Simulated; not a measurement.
**Co2CuS4 (Fd-3m): the volume at zero pressure**

Where does the pressure of Co2CuS4 (Fd-3m) vanish?

Program: an electronic-structure code. Level of theory: DFT PBE, scalar-relativistic, plane waves, PAW. These are calculated values, not measurements.

## Step 1: Starting point

The structure is cubic, space group Fd-3m (No. 227). The conventional cell has a = 9.464 Å, b = 9.464 Å, c = 9.464 Å, α = 90.00°, β = 90.00°, γ = 90.00°. Around Co (site symmetry -3m) lie 6 S at 2.30 Å. Cu (site symmetry -43m) has 4 S at 2.16 Å as nearest neighbours. Around S (site symmetry 3m) lie 1 Cu at 2.16 Å and 3 Co at 2.30 Å.

Coordinates:

```
Co Cu S
1.0
     0.00000    4.73200    4.73200
     4.73200    0.00000    4.73200
     4.73200    4.73200    0.00000
Co Cu S
4 2 8
Cartesian
  1.1830 1.1830 1.1830
  1.1830 3.5490 3.5490
  3.5490 3.5490 1.1830
  3.5490 1.1830 3.5490
  7.0980 7.0980 7.0980
  4.7320 4.7320 4.7320
  8.3472 8.3472 8.3472
  3.4828 5.9812 5.9812
  5.8488 5.8488 8.3472
  5.9812 3.4828 5.9812
  8.3472 5.8488 5.8488
  3.4828 3.4828 3.4828
  5.8488 8.3472 5.8488
  5.9812 5.9812 3.4828
```

The moments start at Co 4.00; Cu 1.00 μB.

## Step 2: First run, at the start cell

input.yaml reads:

```yaml
crystal:
  lattice:
    - [0.0, 4.732, 4.732]
    - [4.732, 0.0, 4.732]
    - [4.732, 4.732, 0.0]
  atoms:
    - { symbol: Co, position: [0.125, 0.125, 0.125], spin: 4.0 }
    - { symbol: Co, position: [0.625, 0.125, 0.125], spin: 4.0 }
    - { symbol: Co, position: [0.125, 0.125, 0.625], spin: 4.0 }
    - { symbol: Co, position: [0.125, 0.625, 0.125], spin: 4.0 }
    - { symbol: Cu, position: [0.75, 0.75, 0.75], spin: 1.0 }
    - { symbol: Cu, position: [0.5, 0.5, 0.5], spin: 1.0 }
    - { symbol: S, position: [0.882, 0.882, 0.882] }
    - { symbol: S, position: [0.896, 0.368, 0.368] }
    - { symbol: S, position: [0.882, 0.882, 0.354] }
    - { symbol: S, position: [0.368, 0.896, 0.368] }
    - { symbol: S, position: [0.354, 0.882, 0.882] }
    - { symbol: S, position: [0.368, 0.368, 0.368] }
    - { symbol: S, position: [0.882, 0.354, 0.882] }
    - { symbol: S, position: [0.368, 0.368, 0.896] }
basis:
  ecutwfc: 420
  ecutrho_ratio: 4
kpoints:
  mp_grid: { grid: [6, 6, 6] }
hamiltonian:
  xc: pbe
scf:
  occupations: { method: gaussian, width: 0.05 }
output:
  forces: true
  stress: true
  eigenvalues: true
  populations: true
magnetization:
  spin_polarized: true
relax:
  f_tol: 0.01
  max_steps: 60
  cell: { stress_tol: 0.04 }
```

Started as:

```console
$ dft run input.yaml --threads 4 --pin off --max-ram 10240MiB --backend cpu --events-out ev --progress --plain --runs-dir out
```

What it wrote:

```text
Warning: where an SCF of this run starts from atoms to list the orders of its open shells, Co (sites 0, 1, 2, 3, from 0) starts with 3.00 μB on its 3d shell, in the place of the 4.00 μB that the deck gives it: its open shells can hold no more by Hund's first rule. To start from spheres of the given moment, type scf.initial_density.shell_occupations: []
Warning: RAYON_NUM_THREADS=4 ignored (pool sized by the plan → 4); use --threads N
Engine: dft, x86_64-unknown-linux-gnu
Pseudopotentials: kind: paw
Pseudopotential: Co, paw, valence charge 17, recommended cutoff 420 eV (normal), Co.paw
Pseudopotential: Cu, paw, valence charge 19, recommended cutoff 420 eV (normal), Cu.paw
Pseudopotential: S, paw, valence charge 6, recommended cutoff 420 eV (normal), S.paw
Functional definition: PBE
  parameter kappa = 0.804
  parameter beta = 0.06672455060314922
  exchange = pbe_x(kappa = kappa, mu = beta*pi^2/3)
  correlation = pbe_c(beta = beta)
Crystal: 14 atoms, lattice volume = 211.916 Å³
Basis set: ecut = 420 eV, 4111 PW (Γ), exchange–correlation on 90×90×90 points (8 copies of the dense FFT grid, shifted against one another)
Bands: 104, of which v1, the nominal top of the filled ones, is band 77 counted from 1 (76 counted from 0)
Symmetry: 48 space group operations
Space group: Fd-3m (ITA 227), of the structure as read, at distance tolerance 6.0e-5 Å
Magnetic group: BNS 227.128 (UNI 1630), of the structure as read, at distance tolerance 6.0e-5 Å
k-points: 16 of 216
Non-local potential: Co, projectors of the file, l = 0: 3, l = 1: 2, l = 2: 3, l = 3: 1
Non-local potential: Cu, projectors of the file, l = 0: 3, l = 1: 2, l = 2: 3, l = 3: 1
Non-local potential: S, projectors of the file, l = 0: 2, l = 1: 2, l = 2: 2
PAW form: soft (Blöchl's): semilocal exchange-correlation on the pseudo side does not see the compensation charge
PAW one-centre angular grid: Co, 590 points (default); XC on 64 Gauss nodes
PAW one-centre angular grid: Cu, 590 points (default); XC on 64 Gauss nodes
PAW one-centre angular grid: S, 110 points (default); XC on 64 Gauss nodes
Initial density: superposition of atomic densities (chi_scale 0.1, normalization cell, long waves kept (reshape's long-wave potential 0.01 eV rms))
Starting moments: Σ|m| = 18 μB on 6 of 14 sites
Initial wavefunctions: pseudopotential atomic-orbital guess
Functional: x = pbe(κ = 0.804, μ = 0.2195149727645171), c = pbe(β = 0.06672455060314922)
SCF iter   1: F=—  HF=-40974.995494 eV  |F-HF|=—  |Δ(HF+E_count)|=         —  Δρ=1.53e-1 (↑1.53e-1 ↓1.37e-1)  dr2=1.51e2  dr2_m=2.18e0  M=9.356 μB ∫|m|=10.150 μB  β_m=0.30  ethr=3.10e-3  ⟨swp⟩=7.1  Hψ=13816  notcnv=0  defer=34
Mixer restart at iter 1: flushing history
preconditioner: auto → Kerker (q_TF=auto, 2.587 Å⁻¹)  [metal: Δε(μ)=0.000 eV  Ē_g=9.765 eV  σ=0.050 eV  W_gap=0.00  n_scr=58 (ndim 8)  ℏωp=26.3 eV  f_vac=0.000  D(μ)=33.86/eV (n_scr^D=536)]
spin=Collinear: Kerker preconditioning applied to the charge; magnetization (m = ρ↑ − ρ↓) channel mixes plain (no charge-response kernel on spin).
SCF iter   2: F=—  HF=-40978.894051 eV  |F-HF|=—  |Δ(HF+E_count)|=    3.90e0  Δρ=8.72e-2 (↑8.72e-2 ↓7.01e-2)  dr2=2.36e1  dr2_m=2.05e0  M=8.480 μB ∫|m|=9.053 μB  β_m=0.26  ethr=3.10e-3  ⟨swp⟩=3.8  Hψ=8493  notcnv=0  defer=524
SCF iter   3: F=—  HF=-40970.986876 eV  |F-HF|=—  |Δ(HF+E_count)|=    7.91e0  Δρ=4.37e-2 (↑4.37e-2 ↓3.84e-2)  dr2=2.30e0  dr2_m=2.35e0  M=7.937 μB ∫|m|=8.553 μB  β_m=0.54  ethr=3.10e-3  ⟨swp⟩=3.0  Hψ=6750  notcnv=0  defer=543
SCF iter   4: F=—  HF=-40973.224219 eV  |F-HF|=—  |Δ(HF+E_count)|=    2.24e0  Δρ=4.98e-2 (↑4.21e-2 ↓4.98e-2)  dr2=6.67e0  dr2_m=2.92e0  M=5.681 μB ∫|m|=6.889 μB  β_m=0.69  ethr=1.50e-3  ⟨swp⟩=2.7  Hψ=6478  notcnv=0  defer=547
SCF iter   5: F=—  HF=-40975.132769 eV  |F-HF|=—  |Δ(HF+E_count)|=    1.91e0  Δρ=4.49e-2 (↑3.96e-2 ↓4.49e-2)  dr2=5.46e0  dr2_m=2.35e0  M=3.633 μB ∫|m|=5.313 μB  β_m=0.12  ethr=1.50e-3  ⟨swp⟩=2.2  Hψ=4340  notcnv=0  defer=569
SCF iter   6: F=—  HF=-40975.129015 eV  |F-HF|=—  |Δ(HF+E_count)|=   3.75e-3  Δρ=2.92e-2 (↑2.92e-2 ↓1.49e-2)  dr2=6.97e-1  dr2_m=7.59e-1  M=3.327 μB ∫|m|=4.890 μB  β_m=0.45  ethr=1.50e-3  ⟨swp⟩=2.1  Hψ=4966  notcnv=0  defer=569
SCF iter   7: F=—  HF=-40977.317233 eV  |F-HF|=—  |Δ(HF+E_count)|=         —  Δρ=2.51e-2 (↑2.51e-2 ↓1.59e-2)  dr2=2.57e0  dr2_m=2.00e-1  M=-0.608 μB ∫|m|=0.788 μB  β_m=1.00  ethr=4.53e-4  ⟨swp⟩=3.0  Hψ=5831  notcnv=0  defer=577
Mixer restart at iter 7: flushing history
SCF iter   8: F=—  HF=-40979.594505 eV  |F-HF|=—  |Δ(HF+E_count)|=    2.28e0  Δρ=6.47e-2 (↑6.45e-2 ↓6.47e-2)  dr2=2.42e1  dr2_m=1.40e-2  M=-0.160 μB ∫|m|=0.316 μB  β_m=0.68  ethr=3.25e-5  ⟨swp⟩=4.0  Hψ=9889  notcnv=0  defer=576
SCF iter   9: F=—  HF=-40993.053825 eV  |F-HF|=—  |Δ(HF+E_count)|=    1.35e1  Δρ=9.78e-2 (↑9.78e-2 ↓9.35e-2)  dr2=4.66e1  dr2_m=1.73e-2  M=-0.323 μB ∫|m|=0.347 μB  β_m=0.47  ethr=3.25e-5  ⟨swp⟩=4.0  Hψ=11072  notcnv=0  defer=576  recentre
SCF iter  10: F=—  HF=-40976.906790 eV  |F-HF|=—  |Δ(HF+E_count)|=    1.61e1  Δρ=7.95e-3 (↑7.95e-3 ↓6.35e-3)  dr2=4.98e-1  dr2_m=3.61e-3  M=-0.237 μB ∫|m|=0.280 μB  β_m=0.36  ethr=3.25e-5  ⟨swp⟩=4.0  Hψ=11036  notcnv=0  defer=576
SCF iter  11: F=—  HF=-40976.949497 eV  |F-HF|=—  |Δ(HF+E_count)|=   4.27e-2  Δρ=1.18e-2 (↑1.18e-2 ↓1.01e-2)  dr2=9.51e-1  dr2_m=2.98e-3  M=-0.224 μB ∫|m|=0.260 μB  β_m=0.68  ethr=3.25e-5  ⟨swp⟩=2.0  Hψ=6592  notcnv=0  defer=576
SCF iter  12: F=—  HF=-40976.838532 eV  |F-HF|=—  |Δ(HF+E_count)|=   1.11e-1  Δρ=2.71e-3 (↑2.71e-3 ↓2.09e-3)  dr2=2.94e-2  dr2_m=9.93e-4  M=-0.104 μB ∫|m|=0.124 μB  β_m=0.84  ethr=3.25e-5  ⟨swp⟩=2.0  Hψ=5557  notcnv=0  defer=576
SCF iter  13: F=—  HF=-40976.845434 eV  |F-HF|=—  |Δ(HF+E_count)|=   6.90e-3  Δρ=2.54e-3 (↑1.97e-3 ↓2.54e-3)  dr2=2.08e-2  dr2_m=3.34e-4  M=-0.062 μB ∫|m|=0.073 μB  β_m=0.67  ethr=1.91e-5  ⟨swp⟩=2.0  Hψ=6336  notcnv=0  defer=576
SCF iter  14: F=—  HF=-40976.840113 eV  |F-HF|=—  |Δ(HF+E_count)|=   5.32e-3  Δρ=8.34e-4 (↑4.83e-4 ↓8.34e-4)  dr2=1.57e-3  dr2_m=1.38e-4  M=-0.042 μB ∫|m|=0.049 μB  β_m=0.84  ethr=1.35e-5  ⟨swp⟩=2.0  Hψ=4505  notcnv=0  defer=576
SCF iter  15: F=—  HF=-40976.840048 eV  |F-HF|=—  |Δ(HF+E_count)|=   6.49e-5  Δρ=4.85e-4 (↑2.46e-4 ↓4.85e-4)  dr2=5.90e-4  dr2_m=6.19e-5  M=-0.023 μB ∫|m|=0.027 μB  β_m=0.92  ethr=1.02e-6  ⟨swp⟩=2.4  Hψ=4757  notcnv=0  defer=576
SCF iter  16: F=—  HF=-40976.840035 eV  |F-HF|=—  |Δ(HF+E_count)|=   1.33e-5  Δρ=2.64e-4 (↑2.42e-4 ↓2.64e-4)  dr2=4.22e-4  dr2_m=6.98e-7  M=-0.002 μB ∫|m|=0.002 μB  β_m=0.89  ethr=3.83e-7  ⟨swp⟩=2.4  Hψ=4791  notcnv=0  defer=576
SCF iter  17: F=—  HF=-40976.839986 eV  |F-HF|=—  |Δ(HF+E_count)|=   4.85e-5  Δρ=8.85e-5 (↑8.85e-5 ↓8.43e-5)  dr2=6.11e-5  dr2_m=1.06e-7  M=-0.001 μB ∫|m|=0.001 μB  β_m=0.72  ethr=2.74e-7  ⟨swp⟩=1.2  Hψ=3336  notcnv=0  defer=576
SCF iter  18: F=—  HF=-40976.839923 eV  |F-HF|=—  |Δ(HF+E_count)|=   6.32e-5  Δρ=1.00e-5 (↑1.00e-5 ↓6.84e-6)  dr2=5.79e-7  dr2_m=9.83e-8  M=-0.001 μB ∫|m|=0.001 μB  β_m=0.86  ethr=3.97e-8  ⟨swp⟩=1.6  Hψ=3352  notcnv=0  defer=576
SCF iter  19: F=—  HF=-40976.839923 eV  |F-HF|=—  |Δ(HF+E_count)|=   7.05e-8  Δρ=4.31e-6 (↑4.31e-6 ↓3.44e-6)  dr2=8.93e-8  dr2_m=2.21e-9  M=0.000 μB ∫|m|=0.000 μB  β_m=0.93  ethr=3.76e-10  ⟨swp⟩=2.0  Hψ=4460  notcnv=0  defer=576
SCF iter  20: F=—  HF=-40976.839923 eV  |F-HF|=—  |Δ(HF+E_count)|=   3.73e-9  Δρ=8.00e-7 (↑7.49e-7 ↓8.00e-7)  dr2=4.39e-9  dr2_m=4.19e-11  M=-0.000 μB ∫|m|=0.000 μB  β_m=0.97  ethr=5.80e-11  ⟨swp⟩=2.5  Hψ=4324  notcnv=0  defer=576
SCF iter  21: F=-40976.839923 eV  HF=-40976.839923 eV  |F-HF|=1.40e-9  |Δ(HF+E_count)|=  5.38e-10  Δρ=4.96e-7 (↑4.96e-7 ↓4.50e-7)  dr2=1.46e-9  dr2_m=2.06e-12  M=-0.000 μB ∫|m|=0.000 μB  ethr=2.85e-12  ⟨swp⟩=9.8  Hψ=15516  notcnv=0
WARN: the starting moments were not kept: the SCF closed with an absolute magnetisation of 5.6e-6 μB, where they sum to 18 μB in size (6 sites). That is at most 0.1 of that sum. Measured as dr2_m measures the in/out step, that magnetisation stands 1.8e-12 eV from none, at or under the dr2_threshold of 1.0e-7 eV: it is no larger than a step whose dr2_m would equal this threshold. The system may hold no moment; this SCF shows only that its start led to no more than that. To try another start: raise the starting moments (crystal.atoms[].spin, magnetization.per_species, magnetization.initial_magnetization, or on a non-collinear deck that types none of these the spinor_matrix: blocks that start its atoms; where the total moment is fixed, keep their sum and leave initial_magnetization as it is; typed ones take the place of any that the run laid by itself, positive ones on a crystal's lanthanoids without a Hubbard term where scf.initial_density.shell_occupations: [] is typed) or, if the notice of its spin-set hold's release reads "site moments contracting" or "site moments show no strong build", lengthen the hold (scf.mixing.spin_hold: { on: { confirm: 4 } }). Each may lead to a state that holds a moment. A second SCF, from the converged charge density, with the starting moments and any scf.initial_density.shell_occupations laid on it anew, would have followed, and was not run: the deck does not ask for one (magnetization.retry_lost_moments is false, the default). To let it run, set magnetization.retry_lost_moments: true and run the deck again, where that key's refused combinations let it; where memory then withholds it, that run's warning says so.
SCF 1 converged in 21 iterations: F = -40976.839923 eV  dr2 = 1.46e-9
relax step   1: F+E_penalty+E_count = -40976.83992319 eV  Δ(F+E_penalty+E_count) = +0.000e0 eV  max|allowed force component| = 1.052e0 eV/Å  Δτ_max = 0.0000 Å  P = -1.110 GPa  Ω = 211.916 Å³  (21 SCF iters, dr2 threshold 1.00e-7 eV, accepted)
[... 19 lines left out ...]
relax step   2: F+E_penalty+E_count = -40977.39837241 eV  Δ(F+E_penalty+E_count) = -5.584e-1 eV  max|allowed force component| = 4.452e-1 eV/Å  Δτ_max = 0.0540 Å  P = -0.484 GPa  Ω = 211.866 Å³  energy of the carried Pulay correction = +1.680e-5 eV  (10 SCF iters, dr2 threshold 1.40e-6 eV, accepted)
[... 16 lines left out ...]
relax step   3: F+E_penalty+E_count = -40977.52391172 eV  Δ(F+E_penalty+E_count) = -1.255e-1 eV  max|allowed force component| = 4.854e-2 eV/Å  Δτ_max = 0.0368 Å  P = +0.383 GPa  Ω = 211.896 Å³  energy of the carried Pulay correction = +6.905e-6 eV  (10 SCF iters, dr2 threshold 1.40e-6 eV, accepted)
[... 16 lines left out ...]
relax step   4: F+E_penalty+E_count = -40977.52666117 eV  Δ(F+E_penalty+E_count) = -2.749e-3 eV  max|allowed force component| = 3.104e-3 eV/Å  Δτ_max = 0.0054 Å  P = +0.027 GPa  Ω = 212.782 Å³  energy of the carried Pulay correction = -2.907e-4 eV  (10 SCF iters, dr2 threshold 3.66e-7 eV, accepted)
[... 16 lines left out ...]
relax step   5: F+E_penalty+E_count = -40977.52695134 eV  Δ(F+E_penalty+E_count) = -2.902e-4 eV  max|allowed force component| = 3.101e-3 eV/Å  Δτ_max = 0.0000 Å  P = +0.029 GPa  Ω = 212.782 Å³  stress off target by 2.89e-2 GPa  SCF on the basis re-selected at this cell (its energy is not comparable with the rows above)  (10 SCF iters)
basis re-selected at this cell: Δ(F+E_penalty+E_count) = -2.902e-4 eV, ΔP = +0.002 GPa vs the last step (what re-selecting the basis moved, of the pressure what is left beyond the Pulay correction that the steps carried, after the strain that the cell walked since its last selection, with what the two solves' SCF thresholds leave and, on support functions, any second-order correction that the steps lacked; it is no measure of the basis error at this ecutwfc). This SCF's stress stands 2.89e-2 GPa from its target on what of the cell is left free (relax.cell.stress_tol is 4.00e-2 GPa) and its largest allowed force component is 3.10e-3 eV/Å (relax.f_tol is 1.00e-2 eV/Å): within both
SCF converged after 10 iterations
Magnetization: 0.0000 μB (77.0000 up, 77.0000 down)
Absolute magnetization: 0.0000 μB (∫|ρ↑−ρ↓|, with the PAW one-centre terms)
Spin contamination: 0.0000 ħ² per cell (⟨S²⟩ above its minimum at these occupations)
Per-site moments (μB) at R_I (Å): [(1.4461553102068225e-10, 0.9297096557547398), (1.4461570345118419e-10, 0.9297096557547402), (1.446155665329857e-10, 0.9297096557547401), (1.4461567107496852e-10, 0.9297096557547402), (1.0824085740733499e-10, 0.9335236500197118), (1.0824014983796346e-10, 0.933523650019711), (8.185828183815368e-11, 0.9297096557547401), (8.185843426225502e-11, 0.9297096557547398), (8.185802352942889e-11, 0.9297096557547401), (8.185850921710263e-11, 0.9297096557547398), (8.185815605190964e-11, 0.9297096557547401), (8.185836584782572e-11, 0.9297096557547401), (8.185773133168804e-11, 0.9297096557547401), (8.18587520650037e-11, 0.9297096557547401)]
Free energy (F): -40977.526951 eV
Harris-Foulkes:  -40977.526951 eV  (|F-HF|=2.91e-11)
Internal energy: -40977.517034 eV  (E = F + TS)
E sigma→0 (E₀):  -40977.521992 eV
Entropy (-TS):   -0.009918 eV (-0.708 meV/atom)
Fermi energy:    10.444693 eV
--- Per-component energies (eV) ---
  E_band       = -2315.156952
  E_kinetic    = 3277.350248
  E_local      = -27679.528080  (includes V_loc(G=0)·N_el)
  E_nonlocal   = 2822.077023
  E_hartree    = 11955.524740
  E_xc         = -1594.281357
  E_vxc        = -1755.234968  (∫ρ·V_xc dr)
  E_paw        = -14185.308285  (= ΣΔE_a)
  E_vpaw       = -2890.872520  (= ΣTr[D̂ρ^β])
  E_aug_tail   = 0.000934  (compensation charges beyond the density's cutoff)
  E_ewald      = -15573.352256
  E_smearing   = -0.009918  (= −TS)
  E_closure    = -0.000000  (closes the sum)
  Σ components = -40977.526951   (vs F -40977.526951, Δ=0.00e0)
--- Forces (eV/Å), atoms counted from 1 ---
  atom   1  Co     0.00000000     0.00000000    -0.00000000
  atom   2  Co     0.00000000     0.00000000    -0.00000000
  atom   3  Co     0.00000000    -0.00000000     0.00000000
  atom   4  Co     0.00000000     0.00000000     0.00000000
  atom   5  Cu    -0.00000000    -0.00000000    -0.00000000
  atom   6  Cu     0.00000000     0.00000000     0.00000000
  atom   7  S      0.00310093     0.00310093     0.00310093
  atom   8  S     -0.00310093     0.00310093     0.00310093
  atom   9  S     -0.00310093    -0.00310093     0.00310093
  atom  10  S      0.00310093    -0.00310093     0.00310093
  atom  11  S      0.00310093    -0.00310093    -0.00310093
  atom  12  S     -0.00310093    -0.00310093    -0.00310093
  atom  13  S     -0.00310093     0.00310093    -0.00310093
  atom  14  S      0.00310093     0.00310093    -0.00310093
  max |Σ_I F_I| component: 6.51e-18 eV/Å
--- Stress (GPa, compression-positive) ---
        0.028930      -0.000000      -0.000000
       -0.000000       0.028930      -0.000000
       -0.000000      -0.000000       0.028930
  P = ⅓ Tr σ = 0.0289 GPa (0.289 kbar)
--- Band table (eV; the first three rows and the last of 32) ---
  k-point 0 ↑: bands = ["-102.1361", "-102.1361", "-84.4454", "-84.4448", "-84.4448", "-84.4448", "-59.5104", "-59.5104", "-59.5104", "-59.5104", "-59.5104", "-59.5104", "-47.7559", "-47.7559", "-47.7559", "-47.7558", "-47.7558", "-47.7526", "-47.7526", "-47.7526", "-47.7184", "-47.7089", "-47.7089", "-47.7089", "-4.8502", "-3.0789", "-2.4941", "-2.4941", "-2.4941", "-2.2929", "-2.2929", "-2.2929", "2.9726", "3.7726", "3.7726", "3.7726", "4.0181", "4.7404", "4.7404", "6.1577", "6.1577", "6.3376", "6.3376", "6.3376", "6.6377", "6.6377", "6.6377", "6.8521", "6.8521", "6.8521", "7.6948", "7.6948", "8.0456", "8.0456", "8.1177", "8.1177", "8.1177", "8.2064", "8.2064", "8.2064", "8.4811", "8.4811", "8.4811", "8.6178", "8.6178", "8.8238", "9.2179", "9.2179", "9.2179", "9.4500", "9.4500", "9.4500", "9.5702", "9.5702", "9.5702", "10.6903", "10.6903", "10.6903", "12.5648", "12.5648", "12.5648", "12.6308", "12.6308", "12.6308", "12.7792", "12.7792", "14.5457", "14.5457", "14.5457", "14.5652", "15.2747", "16.2849", "16.2849", "16.2849", "16.9293", "17.6560", "17.6560", "17.7928", "17.7928", "17.7928", "18.9665", "18.9665", "18.9665", "19.0524"]
[... 3 lines left out ...]
--- Relaxed structure (4 steps of the walk, 4 accepted, 1 SCFs on fresh bases) ---
  F+E_penalty+E_count = -40977.52695134 eV   max|allowed force component| = 3.101e-3 eV/Å   (the final SCF, on the basis selected at the relaxed cell)
  cell:  # Å, volume = 212.7815 Å³
    - [2.8979931028832612e-33, 4.738431721810999, 4.738431721810999]
    - [4.738431721810999, 1.2419966738444051e-33, 4.738431721810999]
    - [4.738431721810999, 4.738431721810999, 1.0955049870725517e-33]
  atoms:
    - { symbol: Co, position: [0.125, 0.125, 0.125] }
    - { symbol: Co, position: [0.6249999999999999, 0.125, 0.125] }
    - { symbol: Co, position: [0.125, 0.125, 0.6249999999999999] }
    - { symbol: Co, position: [0.125, 0.6249999999999999, 0.125] }
    - { symbol: Cu, position: [0.75, 0.75, 0.75] }
    - { symbol: Cu, position: [0.5, 0.5, 0.5] }
    - { symbol: S, position: [0.8878720147076928, 0.8878720147076928, 0.8878720147076928] }
    - { symbol: S, position: [0.9136160441230783, 0.3621279852923071, 0.36212798529230705] }
    - { symbol: S, position: [0.8878720147076928, 0.8878720147076928, 0.3363839558769215] }
    - { symbol: S, position: [0.3621279852923071, 0.9136160441230783, 0.36212798529230705] }
    - { symbol: S, position: [0.3363839558769215, 0.8878720147076928, 0.8878720147076928] }
    - { symbol: S, position: [0.36212798529230716, 0.36212798529230705, 0.3621279852923072] }
    - { symbol: S, position: [0.8878720147076928, 0.3363839558769215, 0.8878720147076928] }
    - { symbol: S, position: [0.3621279852923071, 0.3621279852923071, 0.9136160441230783] }
--- Löwdin populations: 14 sites ---
  site symbol       q [e]    m [muB]
     0     Co     16.4476     0.0000
     1     Co     16.4476     0.0000
     2     Co     16.4476     0.0000
     3     Co     16.4476     0.0000
     4     Cu     18.2979     0.0000
     5     Cu     18.2979     0.0000
     6      S      6.2856     0.0000
     7      S      6.2856     0.0000
     8      S      6.2856     0.0000
     9      S      6.2856     0.0000
    10      S      6.2856     0.0000
    11      S      6.2856     0.0000
    12      S      6.2856     0.0000
    13      S      6.2856     0.0000
  spilling = 0.008629 (of n_electrons = 154.000000)
```

It took 57 s on 4 threads of INTEL XEON PLATINUM 8581C at 2.30GHz (Emerald Rapids), shared host; peak memory 1.2 GiB.

Relaxation path:

```tsv
step	energy from step 1 (meV/atom)	largest force component (eV/Å)	pressure (GPa)	volume (Å³/atom)
1	0.0	1.052	-1.11	15.137
2	-39.9	0.445	-0.48	15.133
3	-48.9	0.049	0.38	15.135
4	-49.1	0.003	0.03	15.199
5	-49.1	0.003	0.03	15.199
```

Step 1 is the start. Step 5 repeats the geometry before it on a plane-wave basis chosen anew for the final cell, which leaves the energy as it was.

Result: volume 15.199 Å³/atom, pressure 0.03 GPa, metallic, no moment left.

## Step 3: Results

| quantity | value |
| --- | --- |
| volume | 15.199 Å³/atom |
| pressure | 0.03 GPa |
| conventional cell | a = 9.477 Å, b = 9.477 Å, c = 9.477 Å, α = 90.00°, β = 90.00°, γ = 90.00° |
| gap on the mesh | none (metal) |

**Reading.** The volume went from 15.14 to 15.20 Å³/atom (+0.4 %), where 0.03 GPa is left. A run loses the moments it was seeded with; other starts can end magnetic.
